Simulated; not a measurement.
**Ti2O: tests of the settings**

Aim, for Ti2O: see how the mixing preconditioner moves the results, then test the SCF method.

Computed with an electronic-structure code (DFT PBE, scalar-relativistic, plane waves, PAW, unless a step's input says otherwise).

2 further runs of the same task are left out: 1 for a broken database entry, 1 set aside as unsound or not needed.

### 1 The system as given

Symmetry: P-3m1, No. 164, trigonal system. The conventional cell has a = 2.919 Å, b = 2.919 Å, c = 4.713 Å, α = 90.00°, β = 90.00°, γ = 120.00°. Ti (site symmetry 3m) has 3 O at 2.14 Å as nearest neighbours. O (site symmetry -3m) is surrounded by 6 Ti at 2.14 Å.

Coordinates:

```
Ti O
1.0
     2.91940    0.00000    0.00000
    -1.45970    2.52827    0.00000
     0.00000    0.00000    4.71300
Ti O
2 1
Direct
  0.66667 0.33333 0.27874
  0.33333 0.66667 0.72126
  0.00000 0.00000 0.00000
```

The structure comes from the Crystallography Open Database; it is used as listed.

### 2 The base run, which the others are set against

input.yaml

```yaml
crystal:
  lattice:
    - [2.9193980238, 0.0, 0.0]
    - [-1.4596990119, 2.5282728524, 0.0]
    - [0.0, 0.0, 4.713]
  atoms:
    - { symbol: Ti, position: [0.6666666667, 0.3333333333, 0.27874] }
    - { symbol: Ti, position: [0.3333333333, 0.6666666667, 0.72126] }
    - { symbol: O, position: [0.0, 0.0, 0.0] }
basis:
  ecutwfc: 420
kpoints:
  mp_grid: { grid: [18, 18, 10] }
hamiltonian:
  xc: pbe
scf:
  occupations: { method: gaussian, width: 0.1 }
output:
  forces: true
  stress: true
  eigenvalues: true
  populations: true
  write_density: true
  write_potential: true
  elf: true
  volumetric_format: npy
```


### 3 Mixing preconditioner: kerker

Edit input.yaml of step 2 so:

```diff
@@ -17,2 +17,6 @@
   occupations: { method: gaussian, width: 0.1 }
+  mixing: { preconditioner: kerker }
+  max_iter: 120
+  lower_state_search: "off"
+  initial_density: { chi_scale: 0, normalization: atom }
 output:
@@ -21,6 +25 @@
   eigenvalues: true
-  populations: true
-  write_density: true
-  write_potential: true
-  elf: true
-  volumetric_format: npy
```

Started as:

```bash
$ dft run input.yaml --threads 1 --pin off --max-ram 2560MiB --backend cpu --events-out ev --progress --plain --runs-dir out
```

Output (excerpt; [...] marks lines left out):

```text
Warning: RAYON_NUM_THREADS=1 ignored (pool sized by the plan → 1); use --threads N
[...]
Pseudopotentials: kind: paw
Pseudopotential: Ti, paw, valence charge 12, recommended cutoff 420 eV (normal), Ti.paw
Pseudopotential: O, paw, valence charge 6, recommended cutoff 420 eV (normal), O.paw
Functional definition: PBE
[...]
Crystal: 3 atoms, lattice volume = 34.787 Å³
Basis set: ecut = 420 eV, 687 PW (Γ), exchange–correlation on 40×40×64 points (8 copies of the dense FFT grid, shifted against one another)
Bands: 19, of which v1, the nominal top of the filled ones, is band 15 counted from 1 (14 counted from 0)
Symmetry: 12 space group operations
Space group: P-3m1 (ITA 164), of the structure as read, at distance tolerance 3.3e-5 Å
k-points: 330 of 3240
[...]
SCF iter   1: F=—  HF=-5571.000102 eV  |F-HF|=—  |Δ(HF+E_count)|=         —  Δρ=1.19e-1  dr2=5.18e0  ethr=3.10e-3  ⟨swp⟩=4.2  Hψ=23099  notcnv=0
[...]
SCF iter   9: F=-5569.573770 eV  HF=-5569.573770 eV  |F-HF|=2.48e-8  |Δ(HF+E_count)|=   4.86e-8  Δρ=9.20e-6  dr2=3.74e-8  ethr=3.33e-10  ⟨swp⟩=5.1  Hψ=25368  notcnv=0
the search or the solves at the SCF's close seem to have found levels that the self-consistency loop had missed (the run counts 1). By its estimate they hold under 1e-12 electrons; where the run keeps them, the occupations were computed again with them
[...]
SCF converged after 9 iterations
Free energy (F): -5569.573770 eV
[...]
E sigma→0 (E₀):  -5569.571679 eV
Entropy (-TS):   -0.004181 eV (-1.394 meV/atom)
Fermi energy:    16.158162 eV
[...]
--- Forces (eV/Å), atoms counted from 1 ---
  atom   1  Ti    -0.00000000     0.00000000    -1.10793150
  atom   2  Ti     0.00000000    -0.00000000     1.10793150
  atom   3  O      0.00000000    -0.00000000     0.00000000
[...]
--- Stress (GPa, compression-positive) ---
        9.893419       0.000000      -0.000000
        0.000000       9.893419      -0.000000
       -0.000000       0.000000      15.894381
  P = ⅓ Tr σ = 11.8937 GPa (118.937 kbar)
--- Band table (eV; the first three rows and the last of 330) ---
  k-point 0: bands = ["-40.9988", "-40.8167", "-17.7410", "-16.9624", "-16.9624", "-16.8504", "-16.8368", "-16.8368", "-4.9512", "8.5261", "10.3680", "10.3680", "12.4045", "15.6859", "16.5098", "16.5838", "16.5838", "17.0674", "17.0674"]
[...]
```

Run time: 18 s. Hardware: 1 thread of Intel Xeon at 2.70GHz, shared host; peak memory 0.47 GiB.

Result: -1856.5239 eV/atom at zero smearing, pressure 11.89 GPa, largest force 1.108 eV/Å and no gap on the mesh.

### 4 Mixing preconditioner: ldos

Edit input.yaml of step 3 so:

```diff
@@ -17,3 +17,3 @@
   occupations: { method: gaussian, width: 0.1 }
-  mixing: { preconditioner: kerker }
+  mixing: { preconditioner: ldos }
   max_iter: 120
```

Started as:

```bash
$ dft run input.yaml --threads 1 --pin off --max-ram 2560MiB --backend cpu --events-out ev --progress --plain --runs-dir out
```

Output (excerpt; [...] marks lines left out):

```text
Warning: RAYON_NUM_THREADS=1 ignored (pool sized by the plan → 1); use --threads N
[...]
[... 4 set-up lines as earlier in the session ...]
[...]
Crystal: 3 atoms, lattice volume = 34.787 Å³
Basis set: ecut = 420 eV, 687 PW (Γ), exchange–correlation on 40×40×64 points (8 copies of the dense FFT grid, shifted against one another)
Bands: 19, of which v1, the nominal top of the filled ones, is band 15 counted from 1 (14 counted from 0)
[... 2 set-up lines as earlier in the session ...]
k-points: 330 of 3240
[...]
SCF iter   1: F=—  HF=-5571.000102 eV  |F-HF|=—  |Δ(HF+E_count)|=         —  Δρ=1.19e-1  dr2=5.18e0  ethr=3.10e-3  ⟨swp⟩=4.2  Hψ=23099  notcnv=0
[...]
SCF iter   9: F=-5569.573770 eV  HF=-5569.573770 eV  |F-HF|=3.34e-10  |Δ(HF+E_count)|=   2.26e-8  Δρ=2.72e-6  dr2=1.76e-9  ethr=3.33e-10  ⟨swp⟩=5.2  Hψ=25579  notcnv=0
[...]
SCF converged after 9 iterations
Free energy (F): -5569.573770 eV
[...]
E sigma→0 (E₀):  -5569.571679 eV
Entropy (-TS):   -0.004181 eV (-1.394 meV/atom)
Fermi energy:    16.158110 eV
[...]
--- Forces (eV/Å), atoms counted from 1 ---
  atom   1  Ti    -0.00000000     0.00000000    -1.10791102
  atom   2  Ti     0.00000000    -0.00000000     1.10791102
  atom   3  O      0.00000000     0.00000000     0.00000000
[...]
--- Stress (GPa, compression-positive) ---
        9.893383       0.000000      -0.000000
        0.000000       9.893383       0.000000
       -0.000000      -0.000000      15.893818
  P = ⅓ Tr σ = 11.8935 GPa (118.935 kbar)
--- Band table (eV; the first three rows and the last of 330) ---
  k-point 0: bands = ["-40.9989", "-40.8168", "-17.7411", "-16.9625", "-16.9625", "-16.8505", "-16.8369", "-16.8369", "-4.9511", "8.5262", "10.3681", "10.3681", "12.4045", "15.6859", "16.5097", "16.5837", "16.5837", "17.0674", "17.0674"]
[...]
```

It took 18 s on 1 thread of Intel Xeon at 2.70GHz, shared host; peak memory 0.47 GiB.

This run gives -1856.5239 eV/atom at zero smearing, pressure 11.89 GPa, largest force 1.108 eV/Å and no gap on the mesh.

### 5 Mixing preconditioner: local-kerker

Edit input.yaml of step 4 so:

```diff
@@ -17,3 +17,3 @@
   occupations: { method: gaussian, width: 0.1 }
-  mixing: { preconditioner: ldos }
+  mixing: { preconditioner: local_kerker }
   max_iter: 120
```

Started as:

```bash
$ dft run input.yaml --threads 1 --pin off --max-ram 2560MiB --backend cpu --events-out ev --progress --plain --runs-dir out
```

Output (excerpt; [...] marks lines left out):

```text
Warning: RAYON_NUM_THREADS=1 ignored (pool sized by the plan → 1); use --threads N
[...]
[... 4 set-up lines as earlier in the session ...]
[...]
Crystal: 3 atoms, lattice volume = 34.787 Å³
Basis set: ecut = 420 eV, 687 PW (Γ), exchange–correlation on 40×40×64 points (8 copies of the dense FFT grid, shifted against one another)
Bands: 19, of which v1, the nominal top of the filled ones, is band 15 counted from 1 (14 counted from 0)
[... 2 set-up lines as earlier in the session ...]
k-points: 330 of 3240
[...]
SCF iter   1: F=—  HF=-5571.000102 eV  |F-HF|=—  |Δ(HF+E_count)|=         —  Δρ=1.19e-1  dr2=5.18e0  ethr=3.10e-3  ⟨swp⟩=4.2  Hψ=23099  notcnv=0
[...]
SCF iter   8: F=-5569.573770 eV  HF=-5569.573770 eV  |F-HF|=6.91e-11  |Δ(HF+E_count)|=  3.03e-10  Δρ=1.84e-6  dr2=7.40e-10  ethr=1.46e-10  ⟨swp⟩=2.0  Hψ=20114  notcnv=0
[...]
SCF converged after 8 iterations
Free energy (F): -5569.573770 eV
[...]
E sigma→0 (E₀):  -5569.571679 eV
Entropy (-TS):   -0.004181 eV (-1.394 meV/atom)
Fermi energy:    16.158095 eV
[...]
--- Forces (eV/Å), atoms counted from 1 ---
  atom   1  Ti    -0.00000000     0.00000000    -1.10790874
  atom   2  Ti     0.00000000    -0.00000000     1.10790874
  atom   3  O     -0.00000000    -0.00000000     0.00000000
[...]
--- Stress (GPa, compression-positive) ---
        9.893373       0.000000      -0.000000
        0.000000       9.893373      -0.000000
       -0.000000       0.000000      15.893692
  P = ⅓ Tr σ = 11.8935 GPa (118.935 kbar)
--- Band table (eV; the first three rows and the last of 330) ---
  k-point 0: bands = ["-40.9989", "-40.8168", "-17.7411", "-16.9625", "-16.9625", "-16.8506", "-16.8369", "-16.8369", "-4.9511", "8.5262", "10.3681", "10.3681", "12.4045", "15.6859", "16.5097", "16.5837", "16.5837", "17.0673", "17.0673"]
[...]
```

Wall time 19 s (1 thread of Intel Xeon at 2.70GHz, shared host); peak memory 0.47 GiB.

Read-out: -1856.5239 eV/atom at zero smearing, pressure 11.89 GPa, largest force 1.108 eV/Å and no gap on the mesh.

### 6 Mixing preconditioner: resta

Edit input.yaml of step 5 so:

```diff
@@ -17,3 +17,3 @@
   occupations: { method: gaussian, width: 0.1 }
-  mixing: { preconditioner: local_kerker }
+  mixing: { preconditioner: resta, eps_inf: 10 }
   max_iter: 120
```

Started as:

```bash
$ dft run input.yaml --threads 1 --pin off --max-ram 2560MiB --backend cpu --events-out ev --progress --plain --runs-dir out
```

Output (excerpt; [...] marks lines left out):

```text
Warning: RAYON_NUM_THREADS=1 ignored (pool sized by the plan → 1); use --threads N
[...]
[... 4 set-up lines as earlier in the session ...]
[...]
Crystal: 3 atoms, lattice volume = 34.787 Å³
Basis set: ecut = 420 eV, 687 PW (Γ), exchange–correlation on 40×40×64 points (8 copies of the dense FFT grid, shifted against one another)
Bands: 19, of which v1, the nominal top of the filled ones, is band 15 counted from 1 (14 counted from 0)
[... 2 set-up lines as earlier in the session ...]
k-points: 330 of 3240
[...]
SCF iter   1: F=—  HF=-5571.000102 eV  |F-HF|=—  |Δ(HF+E_count)|=         —  Δρ=1.19e-1  dr2=5.18e0  ethr=3.10e-3  ⟨swp⟩=4.2  Hψ=23099  notcnv=0
[...]
SCF converged after 8 iterations
Free energy (F): -5569.573770 eV
[...]
E sigma→0 (E₀):  -5569.571679 eV
Entropy (-TS):   -0.004181 eV (-1.394 meV/atom)
Fermi energy:    16.158036 eV
[...]
--- Forces (eV/Å), atoms counted from 1 ---
  atom   1  Ti    -0.00000000     0.00000000    -1.10784818
  atom   2  Ti     0.00000000    -0.00000000     1.10784818
  atom   3  O      0.00000000    -0.00000000     0.00000000
[...]
--- Stress (GPa, compression-positive) ---
        9.892985      -0.000000      -0.000000
        0.000000       9.892985       0.000000
       -0.000000       0.000000      15.893405
  P = ⅓ Tr σ = 11.8931 GPa (118.931 kbar)
--- Band table (eV; the first three rows and the last of 330) ---
  k-point 0: bands = ["-40.9990", "-40.8169", "-17.7412", "-16.9626", "-16.9626", "-16.8507", "-16.8371", "-16.8371", "-4.9510", "8.5262", "10.3682", "10.3682", "12.4045", "15.6858", "16.5096", "16.5836", "16.5836", "17.0673", "17.0673"]
[...]
```

Wall time 17 s (1 thread of Intel Xeon at 2.70GHz, shared host); peak memory 0.47 GiB.

Result: -1856.5239 eV/atom at zero smearing, pressure 11.89 GPa, largest force 1.108 eV/Å and no gap on the mesh.

### 7 Summary: the mixing preconditioner

All start from plain superposed atomic densities.

```
mixing preconditioner  converged  SCF cycles  energy above the lowest (meV/atom)  CPU time
               kerker        yes           9                                0.00      18 s
                 ldos        yes           9                                0.00      18 s
         local-kerker        yes           8                                0.00      19 s
                resta        yes           8                                0.00      17 s
```

CPU times come from a shared host, so they are rough.

Residual dr2 (eV) at cycles 1, 3, 5 and 9:

```
mixing preconditioner        1        3        5        9
               kerker  5.2e+00  3.4e-01  2.2e-03  3.7e-08
                 ldos  5.2e+00  3.5e-01  5.5e-04  1.8e-09
         local-kerker  5.2e+00  6.6e-02  1.3e-04     done
                resta  5.2e+00  2.4e-01  5.8e-04     done
```

[end of part 1 of 2]
